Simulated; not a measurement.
# The series with 5 electrons, Hf⁶⁷⁺ to Bh¹⁰²⁺

The task here is to estimate one member of a computed series from the others.

Program: a radial shooting solver on a logarithmic mesh, Libxc functionals. Level of theory: Dirac Kohn-Sham, PBE, spin-unpolarised, spherical densities, finite nucleus; open shells fill j = l - 1/2 first. These are calculated values, not measurements, unless marked.

### The system

- electrons: 5
- ions: Hf⁶⁷⁺, Ir⁷²⁺, Pb⁷⁷⁺, Fr⁸²⁺, U⁸⁷⁺, Bk⁹²⁺, No⁹⁷⁺, Bh¹⁰²⁺
- configuration: NIST ground configuration of each

Set-up of the first run:

Settings of this run:

```text
Z 72
configuration [He] 2s2 2p1 3s0 3p0 3d0
relativity Dirac
functional pbe,pbe
spin unpolarised
j_filling energy
nucleus finite rms 5.347 fm
c 137.035999084
```

Steps of the session up to this table: Hf⁶⁷⁺, [He] 2s2 2p1; Ir⁷²⁺, [He] 2s2 2p1; Pb⁷⁷⁺, [He] 2s2 2p1; Fr⁸²⁺, [He] 2s2 2p1; U⁸⁷⁺, [He] 2s2 2p1; Bk⁹²⁺, [He] 2s2 2p1; No⁹⁷⁺, [He] 2s2 2p1; Bh¹⁰²⁺, [He] 2s2 2p1.

One of the session's tables, all rows but one given; the rest of the session is left out.

| ion | E (hartree) | ε(3s1/2, empty) (eV) | ε(3p1/2, empty) (eV) | ε(3p3/2, empty) (eV) | ε(3d3/2, empty) (eV) |
| --- | --- | --- | --- | --- | --- |
| Hf⁶⁷⁺ | -7551.0284 | -7588.1 | -7510.1 | -7125.2 | -7056.5 |
| Ir⁷²⁺ | -8767.1011 | -8848.5 | -8762.3 | -8238.4 | -8164.3 |
| Pb⁷⁷⁺ | -10106.6234 | -10236.1 | -10141.2 | -9438.5 | -9358.9 |
| Fr⁸²⁺ | -11581.7221 | -11762.3 | -11658.5 | -10727.3 | -10642.3 |
| U⁸⁷⁺ | -13207.7487 | -13441.3 | -13328.8 | -12106.8 | -12016.3 |
| Bk⁹²⁺ | ? | ? | ? | ? | ? |
| No⁹⁷⁺ | -16995.9947 | -17333.7 | -17207.3 | -15146.2 | -15045.0 |
| Bh¹⁰²⁺ | -19212.6940 | -19596.6 | -19470.4 | -16810.7 | -16704.6 |

**Question.** Estimate the row for Bk⁹²⁺.

The run gave: E (hartree): -15004.9358; ε(3s1/2, empty) (eV): -15291.4; ε(3p1/2, empty) (eV): -15170.6; ε(3p3/2, empty) (eV): -13579.0; ε(3d3/2, empty) (eV): -13483.1. In the column «E (hartree)» it lies between No⁹⁷⁺ (-16995.9947) and U⁸⁷⁺ (-13207.7487).

Timing: 8 timed runs behind this needed 0.04 s of wall time each, on one thread (processor not recorded).
